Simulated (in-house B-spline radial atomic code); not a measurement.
# Cf⁹⁺: excited configurations

How much energy does it take to promote electrons of Cf⁹⁺ to other shells? Each configuration is solved by itself and compared with the reference.

Program: in-house B-spline radial atomic code version 1. Level of theory: Dirac-Hartree-Fock, average of configuration, Fermi nucleus, basis-set limit. These are calculated values, not measurements, unless marked.

## 1. Starting point

```
element       : californium (Z = 98)
charge        : +9
electrons     : 89
configuration : [Xe] 4f14 5d10 5f7 6s2 6p2
Hamiltonian   : Dirac-Coulomb
nucleus       : Fermi, rms radius 5.843 fm
```

Outer shells as boxes (Hund's rule):

[Xe] 4f14 5d10 5f7 6s2 6p2
```
[Xe] core
4f [↑↓][↑↓][↑↓][↑↓][↑↓][↑↓][↑↓]
5d [↑↓][↑↓][↑↓][↑↓][↑↓]
5f [↑ ][↑ ][↑ ][↑ ][↑ ][↑ ][↑ ]
6s [↑↓]
6p [↑ ][↑ ][  ]
```

The boxes draw the filling by Hund's rule, which heavy ions in jj coupling don't follow; these runs average over all states of the configuration.

Settings of the run:

```ini
Z = 98
electrons = 89.0
configuration = [Xe] 4f14 5d10 5f7 6s2 6p2
hamiltonian = dirac
method = hf
spin_polarised = False
nucleus = fermi
rms_radius = 5.843482606682491
mass_number = 251
atomic_mass = 251.079587171
speed_of_light = 137.035999084
```

This reference run was done before. Its total energy is -33038.456342 hartree, and its levels are (the highest eight at most):

```csv
orbital,occupation,energy (eV),<r> (bohr)
5p3/2,4,-408.07,0.6875
5d3/2,4,-287.12,0.7489
5d5/2,6,-273.91,0.7746
6s1/2,2,-186.47,1.220
6p1/2,0.666667,-161.07,1.306
5f5/2,3,-142.10,0.9723
6p3/2,1.33333,-141.89,1.458
5f7/2,4,-140.18,0.9884
```

## 2. Configuration [Xe] 4f13 5d10 5f7 6s2 6p2 8p1

Settings: those of step 1 with these lines changed.

```diff
@@ -2,3 +2,3 @@
 electrons = 89.0
-configuration = [Xe] 4f14 5d10 5f7 6s2 6p2
+configuration = [Xe] 4f13 5d10 5f7 6s2 6p2 8p1
 hamiltonian = dirac
```

From the run's result record (rounded, not every field):

```text
{
  "status": "converged",
  "iterations": 10,
  "energy [hartree]": {"total": -33015.4497103, "kinetic": 41890.6608306, "nuclear": -86039.2704908, "coulomb": 11645.1743347, "exact_exchange": -512.014384848},
  "breit [hartree]": {"gaunt": 53.04433, "retardation": -5.549759, "frequency_dependence": -1.367954},
  "qed [hartree]": {"self_energy": 44.87382, "uehling": -12.39175, "wichmann_kroll": 0.7058428},
  "recoil [hartree]": 0.0396884,
  "total_with_corrections [hartree]": -32936.0954853,
  "orbitals [hartree, bohr; first row names the columns]": [
    ["name", "occ", "eps", "<r>"],
    ["1s1/2", 2.0, -5003.7494, 0.0124],
    ["2s1/2", 2.0, -970.60466, 0.051148],
    ["2p1/2", 2.0, -937.35731, 0.041067],
    ["2p3/2", 4.0, -743.66088, 0.052113],
    ["3s1/2", 2.0, -258.35304, 0.13348],
    ["3p1/2", 2.0, -243.17135, 0.12501],
    ["3p3/2", 4.0, -197.37347, 0.14469],
    ["3d3/2", 4.0, -173.84791, 0.12447],
    ["3d5/2", 6.0, -164.97991, 0.13017],
    ["4s1/2", 2.0, -74.72121, 0.28777],
    ["4p1/2", 2.0, -67.68555, 0.28514],
    ["4p3/2", 4.0, -55.130913, 0.32154],
    ["4d3/2", 4.0, -44.033464, 0.31569],
    ["4d5/2", 6.0, -41.759753, 0.32636],
    ["5s1/2", 2.0, -22.052907, 0.58755],
    ["5p1/2", 2.0, -19.073823, 0.60635],
    ["5p3/2", 4.0, -15.825691, 0.6794],
    ["4f5/2", 5.5714, -27.249894, 0.30946],
    ["4f7/2", 7.4286, -26.632382, 0.31451],
    ["5d3/2", 4.0, -11.324505, 0.73599],
    ["5d5/2", 6.0, -10.817661, 0.7607],
    ["5f5/2", 3.0, -5.852332, 0.93135],
    ["5f7/2", 4.0, -5.7728412, 0.94612],
    ["6s1/2", 2.0, -7.3435265, 1.193],
    ["6p1/2", 0.66667, -6.3784107, 1.2705],
    ["6p3/2", 1.3333, -5.6219594, 1.4144],
    ["8p1/2", 0.33333, -1.952318, 3.8157],
    ["8p3/2", 0.66667, -1.8364397, 4.0601]
  ],
  "sum_r [bohr^k]": {"-1": 878.1984, "1": 40.79535, "2": 45.89728},
  "energy_minus_base [hartree]": 23.0066322,
  "energy_minus_base_with_corrections [hartree]": 23.0180017
}
```

It took 1.6 s on 1 thread, shared host.

energy_minus_base is the energy less that of the reference run.

## 3. [Xe] 4f14 5d10 5f6 6s2 6p2 10s1

Settings: those of step 2 with these lines changed.

```diff
@@ -2,3 +2,3 @@
 electrons = 89.0
-configuration = [Xe] 4f13 5d10 5f7 6s2 6p2 8p1
+configuration = [Xe] 4f14 5d10 5f6 6s2 6p2 10s1
 hamiltonian = dirac
```

From the record:

```text
{
  "status": "converged",
  "iterations": 10,
  "energy [hartree]": {"total": -33034.3964617, "kinetic": 41906.3540331, "nuclear": -86127.3606237, "coulomb": 11701.9463624, "exact_exchange": -515.336233591},
  "breit [hartree]": {"gaunt": 53.04207, "retardation": -5.547902, "frequency_dependence": -1.366933},
  "qed [hartree]": {"self_energy": 44.86644, "uehling": -12.39037, "wichmann_kroll": 0.7057634},
  "recoil [hartree]": 0.03967488,
  "total_with_corrections [hartree]": -32955.0477165,
  "orbitals [hartree, bohr; first row names the columns]": [
    ["name", "occ", "eps", "<r>"],
    ["1s1/2", 2.0, -5002.8249, 0.0124],
    ["2s1/2", 2.0, -969.61049, 0.051146],
    ["2p1/2", 2.0, -936.3794, 0.041065],
    ["2p3/2", 4.0, -742.66378, 0.052111],
    ["3s1/2", 2.0, -257.29655, 0.13349],
    ["3p1/2", 2.0, -242.11929, 0.12502],
    ["3p3/2", 4.0, -196.32965, 0.14472],
    ["3d3/2", 4.0, -172.8075, 0.1245],
    ["3d5/2", 6.0, -163.93887, 0.13022],
    ["4s1/2", 2.0, -73.928148, 0.28845],
    ["4p1/2", 2.0, -66.897354, 0.2859],
    ["4p3/2", 4.0, -54.430983, 0.32266],
    ["4d3/2", 4.0, -43.344273, 0.31713],
    ["4d5/2", 6.0, -41.093492, 0.32795],
    ["5s1/2", 2.0, -21.805538, 0.59188],
    ["5p1/2", 2.0, -18.843169, 0.61149],
    ["5p3/2", 4.0, -15.667466, 0.68558],
    ["4f5/2", 6.0, -26.46986, 0.31232],
    ["4f7/2", 8.0, -25.861513, 0.31751],
    ["5d3/2", 4.0, -11.197193, 0.74485],
    ["5d5/2", 6.0, -10.706435, 0.76995],
    ["5f5/2", 2.5714, -5.8358077, 0.9509],
    ["5f7/2", 3.4286, -5.7618388, 0.9657],
    ["6s1/2", 2.0, -7.3900553, 1.2017],
    ["6p1/2", 0.66667, -6.4316807, 1.2818],
    ["6p3/2", 1.3333, -5.6866903, 1.4259],
    ["10s1/2", 1.0, -1.0578588, 7.1309]
  ],
  "sum_r [bohr^k]": {"-1": 879.0972, "1": 43.67682, "2": 84.53926},
  "energy_minus_base [hartree]": 4.05988075,
  "energy_minus_base_with_corrections [hartree]": 4.06577053
}
```

It took 1.7 s on 1 thread, shared host.

Radial density 4πr²n(r) and radial functions P(r) = rR(r):

```csv
r (bohr),4πr²n,5f7/2,6p3/2,10s1/2
0.00192,68.08,0.0000,0.0062,0.0283
0.00317,107.7,0.0000,0.0147,0.0337
0.00521,145.5,0.0000,0.0336,0.0345
0.00858,157.2,0.0001,0.0715,0.0246
0.0141,139.6,0.0007,0.1344,-0.0021
0.0232,153.1,0.0040,0.2014,-0.0392
0.0383,192.8,0.0206,0.1779,-0.0477
0.0630,158.0,0.0869,-0.0571,0.0179
0.104,189.4,0.2760,-0.2890,0.0708
0.171,126.4,0.5508,0.0776,-0.0505
0.281,139.1,0.4690,0.3652,-0.0543
0.463,54.44,-0.3721,-0.4529,0.1391
0.762,38.85,-1.1107,-0.1332,-0.1228
1.25,11.35,-0.8060,1.0035,-0.0093
2.06,0.8934,-0.1912,0.5294,0.1444
3.40,0.03754,-0.0081,0.0335,-0.1880
5.59,0.02303,0.0000,0.0001,0.1518
9.21,0.1550,0.0000,0.0000,-0.3938
15.2,2.881e-05,0.0000,0.0000,-0.0054
25.0,5.593e-10,0.0000,0.0000,0.0000
```

On the record's full grid the radial density has clear maxima near r = 0.0086, 0.038, 0.10, 0.28, 4.4, 7.2 bohr.

## 4. Configuration [Xe] 4f14 5d10 5f6 6s2 6p2 10d1

Settings: those of step 3 with these lines changed.

```diff
@@ -2,3 +2,3 @@
 electrons = 89.0
-configuration = [Xe] 4f14 5d10 5f6 6s2 6p2 10s1
+configuration = [Xe] 4f14 5d10 5f6 6s2 6p2 10d1
 hamiltonian = dirac
```

From the record:

```text
{
  "status": "converged",
  "iterations": 10,
  "energy [hartree]": {"total": -33034.1762096, "kinetic": 41905.9797171, "nuclear": -86124.3296389, "coulomb": 11699.5073052, "exact_exchange": -515.333592856},
  "breit [hartree]": {"gaunt": 53.04177, "retardation": -5.547878, "frequency_dependence": -1.366947},
  "qed [hartree]": {"self_energy": 44.86581, "uehling": -12.39019, "wichmann_kroll": 0.7057536},
  "recoil [hartree]": 0.03967449,
  "total_with_corrections [hartree]": -32954.8282168,
  "orbitals [hartree, bohr; first row names the columns]": [
    ["name", "occ", "eps", "<r>"],
    ["1s1/2", 2.0, -5002.8536, 0.0124],
    ["2s1/2", 2.0, -969.63805, 0.051146],
    ["2p1/2", 2.0, -936.4073, 0.041065],
    ["2p3/2", 4.0, -742.69154, 0.052111],
    ["3s1/2", 2.0, -257.32401, 0.13349],
    ["3p1/2", 2.0, -242.14698, 0.12502],
    ["3p3/2", 4.0, -196.35736, 0.14472],
    ["3d3/2", 4.0, -172.83523, 0.1245],
    ["3d5/2", 6.0, -163.96661, 0.13022],
    ["4s1/2", 2.0, -73.955591, 0.28845],
    ["4p1/2", 2.0, -66.925127, 0.2859],
    ["4p3/2", 4.0, -54.458727, 0.32266],
    ["4d3/2", 4.0, -43.372153, 0.31713],
    ["4d5/2", 6.0, -41.12137, 0.32795],
    ["5s1/2", 2.0, -21.832785, 0.5919],
    ["5p1/2", 2.0, -18.870927, 0.61148],
    ["5p3/2", 4.0, -15.695093, 0.68556],
    ["4f5/2", 6.0, -26.497695, 0.31232],
    ["4f7/2", 8.0, -25.88935, 0.31751],
    ["5d3/2", 4.0, -11.22491, 0.74483],
    ["5d5/2", 6.0, -10.734119, 0.76992],
    ["5f5/2", 2.5714, -5.8632731, 0.95081],
    ["5f7/2", 3.4286, -5.7892851, 0.96561],
    ["6s1/2", 2.0, -7.4164069, 1.2018],
    ["6p1/2", 0.66667, -6.4587783, 1.2816],
    ["6p3/2", 1.3333, -5.7134475, 1.4256],
    ["10d3/2", 0.4, -0.84252081, 8.6604],
    ["10d5/2", 0.6, -0.83430983, 8.7481]
  ],
  "sum_r [bohr^k]": {"-1": 879.0663, "1": 45.25772, "2": 112.7278},
  "energy_minus_base [hartree]": 4.28013293,
  "energy_minus_base_with_corrections [hartree]": 4.28527019
}
```

Run time: 1.8 s. Hardware: 1 thread, shared host.

## 5. [Xe] 4f14 5d10 5f7 6s2 6p1 7f1

Settings: those of step 4 with these lines changed.

```diff
@@ -2,3 +2,3 @@
 electrons = 89.0
-configuration = [Xe] 4f14 5d10 5f6 6s2 6p2 10d1
+configuration = [Xe] 4f14 5d10 5f7 6s2 6p1 7f1
 hamiltonian = dirac
```

From the record:

```text
{
  "status": "converged",
  "iterations": 10,
  "energy [hartree]": {"total": -33034.7057276, "kinetic": 41904.8835881, "nuclear": -86153.8653445, "coulomb": 11730.1351863, "exact_exchange": -515.859157426},
  "breit [hartree]": {"gaunt": 53.0282, "retardation": -5.545927, "frequency_dependence": -1.36629},
  "qed [hartree]": {"self_energy": 44.863, "uehling": -12.38977, "wichmann_kroll": 0.7057264},
  "recoil [hartree]": 0.03967168,
  "total_with_corrections [hartree]": -32955.3711156,
  "orbitals [hartree, bohr; first row names the columns]": [
    ["name", "occ", "eps", "<r>"],
    ["1s1/2", 2.0, -5002.5408, 0.0124],
    ["2s1/2", 2.0, -969.29275, 0.051146],
    ["2p1/2", 2.0, -936.06798, 0.041064],
    ["2p3/2", 4.0, -742.3447, 0.05211],
    ["3s1/2", 2.0, -256.95052, 0.13349],
    ["3p1/2", 2.0, -241.77471, 0.12502],
    ["3p3/2", 4.0, -195.98381, 0.14472],
    ["3d3/2", 4.0, -172.46607, 0.1245],
    ["3d5/2", 6.0, -163.59636, 0.13021],
    ["4s1/2", 2.0, -73.586718, 0.28848],
    ["4p1/2", 2.0, -66.555859, 0.28594],
    ["4p3/2", 4.0, -54.092114, 0.3227],
    ["4d3/2", 4.0, -43.007912, 0.31717],
    ["4d5/2", 6.0, -40.757623, 0.328],
    ["5s1/2", 2.0, -21.481505, 0.59274],
    ["5p1/2", 2.0, -18.525599, 0.61261],
    ["5p3/2", 4.0, -15.363859, 0.68719],
    ["4f5/2", 6.0, -26.135794, 0.31238],
    ["4f7/2", 8.0, -25.527685, 0.31757],
    ["5d3/2", 4.0, -10.919351, 0.74732],
    ["5d5/2", 6.0, -10.433658, 0.77292],
    ["5f5/2", 3.0, -5.5739808, 0.96191],
    ["5f7/2", 4.0, -5.5032874, 0.97724],
    ["6s1/2", 2.0, -7.1241137, 1.2089],
    ["6p1/2", 0.33333, -6.2192627, 1.2925],
    ["6p3/2", 0.66667, -5.4981837, 1.4392],
    ["7f5/2", 0.42857, -1.6863803, 3.9125],
    ["7f7/2", 0.57143, -1.6781157, 3.9353]
  ],
  "sum_r [bohr^k]": {"-1": 879.3677, "1": 40.19859, "2": 44.64689},
  "energy_minus_base [hartree]": 3.75061492,
  "energy_minus_base_with_corrections [hartree]": 3.74237146
}
```

Wall time 1.5 s (1 thread, shared host).

## 6. Run with [Xe] 4f14 5d9 5f7 6s2 6p3

Settings: those of step 5 with these lines changed.

```diff
@@ -2,3 +2,3 @@
 electrons = 89.0
-configuration = [Xe] 4f14 5d10 5f7 6s2 6p1 7f1
+configuration = [Xe] 4f14 5d9 5f7 6s2 6p3
 hamiltonian = dirac
```

From the record:

```text
{
  "status": "converged",
  "iterations": 10,
  "energy [hartree]": {"total": -33033.8382984, "kinetic": 41906.2743196, "nuclear": -86160.3537428, "coulomb": 11734.9854588, "exact_exchange": -514.744333859},
  "breit [hartree]": {"gaunt": 53.03789, "retardation": -5.547166, "frequency_dependence": -1.367404},
  "qed [hartree]": {"self_energy": 44.86721, "uehling": -12.39047, "wichmann_kroll": 0.7057737},
  "recoil [hartree]": 0.03967831,
  "total_with_corrections [hartree]": -32954.4927914,
  "orbitals [hartree, bohr; first row names the columns]": [
    ["name", "occ", "eps", "<r>"],
    ["1s1/2", 2.0, -5002.4951, 0.0124],
    ["2s1/2", 2.0, -969.28127, 0.051146],
    ["2p1/2", 2.0, -936.0535, 0.041064],
    ["2p3/2", 4.0, -742.33402, 0.05211],
    ["3s1/2", 2.0, -256.93213, 0.13349],
    ["3p1/2", 2.0, -241.75909, 0.12501],
    ["3p3/2", 4.0, -195.96482, 0.14471],
    ["3d3/2", 4.0, -172.44626, 0.1245],
    ["3d5/2", 6.0, -163.57589, 0.13021],
    ["4s1/2", 2.0, -73.552725, 0.28845],
    ["4p1/2", 2.0, -66.522229, 0.2859],
    ["4p3/2", 4.0, -54.056223, 0.32263],
    ["4d3/2", 4.0, -42.962984, 0.31744],
    ["4d5/2", 6.0, -40.711955, 0.32829],
    ["5s1/2", 2.0, -21.387214, 0.59113],
    ["5p1/2", 2.0, -18.411639, 0.61055],
    ["5p3/2", 4.0, -15.224221, 0.68482],
    ["4f5/2", 6.0, -26.095504, 0.31222],
    ["4f7/2", 8.0, -25.486964, 0.3174],
    ["5d3/2", 3.6, -10.797618, 0.74438],
    ["5d5/2", 5.4, -10.305565, 0.76931],
    ["5f5/2", 3.0, -5.3941441, 0.95597],
    ["5f7/2", 4.0, -5.3182343, 0.97132],
    ["6s1/2", 2.0, -7.0222346, 1.21],
    ["6p1/2", 1.0, -6.0339206, 1.292],
    ["6p3/2", 2.0, -5.3010829, 1.4418]
  ],
  "sum_r [bohr^k]": {"-1": 879.4339, "1": 38.20948, "2": 30.88744},
  "energy_minus_base [hartree]": 4.6180441,
  "energy_minus_base_with_corrections [hartree]": 4.6206956
}
```

It took 1.5 s on 1 thread, shared host.

## 7. Run with [Xe] 4f14 5d9 5f7 6s2 6p2 9p1

Settings: those of step 6 with these lines changed.

```diff
@@ -2,3 +2,3 @@
 electrons = 89.0
-configuration = [Xe] 4f14 5d9 5f7 6s2 6p3
+configuration = [Xe] 4f14 5d9 5f7 6s2 6p2 9p1
 hamiltonian = dirac
```

From the record:

```text
{
  "status": "converged",
  "iterations": 10,
  "energy [hartree]": {"total": -33029.6174583, "kinetic": 41901.3199352, "nuclear": -86109.4901798, "coulomb": 11692.6895838, "exact_exchange": -514.136797543},
  "breit [hartree]": {"gaunt": 53.02981, "retardation": -5.545981, "frequency_dependence": -1.367002},
  "qed [hartree]": {"self_energy": 44.86668, "uehling": -12.39053, "wichmann_kroll": 0.7057732},
  "recoil [hartree]": 0.03967793,
  "total_with_corrections [hartree]": -32950.2790288,
  "orbitals [hartree, bohr; first row names the columns]": [
    ["name", "occ", "eps", "<r>"],
    ["1s1/2", 2.0, -5003.0107, 0.0124],
    ["2s1/2", 2.0, -969.78137, 0.051145],
    ["2p1/2", 2.0, -936.55554, 0.041064],
    ["2p3/2", 4.0, -742.8331, 0.052109],
    ["3s1/2", 2.0, -257.42045, 0.13348],
    ["3p1/2", 2.0, -242.24716, 0.12501],
    ["3p3/2", 4.0, -196.45204, 0.14471],
    ["3d3/2", 4.0, -172.93584, 0.1245],
    ["3d5/2", 6.0, -164.0651, 0.13021],
    ["4s1/2", 2.0, -74.034645, 0.28844],
    ["4p1/2", 2.0, -67.003178, 0.2859],
    ["4p3/2", 4.0, -54.536371, 0.32262],
    ["4d3/2", 4.0, -43.445041, 0.31742],
    ["4d5/2", 6.0, -41.193793, 0.32826],
    ["5s1/2", 2.0, -21.854324, 0.59105],
    ["5p1/2", 2.0, -18.877004, 0.61045],
    ["5p3/2", 4.0, -15.687226, 0.68435],
    ["4f5/2", 6.0, -26.578154, 0.31217],
    ["4f7/2", 8.0, -25.969596, 0.31736],
    ["5d3/2", 3.6, -11.259637, 0.7427],
    ["5d5/2", 5.4, -10.767194, 0.76749],
    ["5f5/2", 3.0, -5.8382309, 0.94611],
    ["5f7/2", 4.0, -5.762115, 0.96079],
    ["6s1/2", 2.0, -7.3837862, 1.1986],
    ["6p1/2", 0.66667, -6.4229033, 1.2774],
    ["6p3/2", 1.3333, -5.6716694, 1.4209],
    ["9p1/2", 0.33333, -1.3505411, 5.5132],
    ["9p3/2", 0.66667, -1.2837493, 5.8033]
  ],
  "sum_r [bohr^k]": {"-1": 878.9149, "1": 42.37301, "2": 64.50791},
  "energy_minus_base [hartree]": 8.83888413,
  "energy_minus_base_with_corrections [hartree]": 8.83445822
}
```

Run time: 1.6 s. Hardware: 1 thread, shared host.

## 8. The excitation energies

| net move | configuration | energy above the reference (eV) | with Breit, QED, recoil (eV) | largest <r> (bohr) |
| --- | --- | --- | --- | --- |
| 6p → 7f | [Xe] 4f14 5d10 5f7 6s2 6p1 7f1 | 102.06 | 101.84 | 3.94 |
| 5f → 10s | [Xe] 4f14 5d10 5f6 6s2 6p2 10s1 | 110.47 | 110.64 | 7.13 |
| 5f → 10d | [Xe] 4f14 5d10 5f6 6s2 6p2 10d1 | 116.47 | 116.61 | 8.75 |
| 5d → 6p | [Xe] 4f14 5d9 5f7 6s2 6p3 | 125.66 | 125.74 | 1.44 |
| 5d → 9p | [Xe] 4f14 5d9 5f7 6s2 6p2 9p1 | 240.52 | 240.40 | 5.80 |
| 4f → 8p | [Xe] 4f13 5d10 5f7 6s2 6p2 8p1 | 626.04 | 626.35 | 4.06 |

Quantum defects of the promoted electron, δ = n − ζ/√(−2ε) with ζ = 10 and ε its orbital energy in hartree:

| promotion | δ |
| --- | --- |
| 6p → 7f | 1.547 |
| 5f → 10s | 3.125 |
| 5f → 10d | 2.274 |
| 5d → 9p | 2.813 |
| 4f → 8p | 2.836 |

**Reading.** The energies run from 102.06 eV (6p → 7f) to 626.04 eV (4f → 8p). 2 of them lie more than 2 % above the ionisation threshold that Koopmans' theorem gives (140.18 eV), where such states can decay by emitting an electron. Two partly filled shells share a symmetry and can mix in the average, which may lower the energy, for: 6p → 7f; 5d → 9p; 4f → 8p. These are averages over configurations, without correlation, not spectroscopic levels.
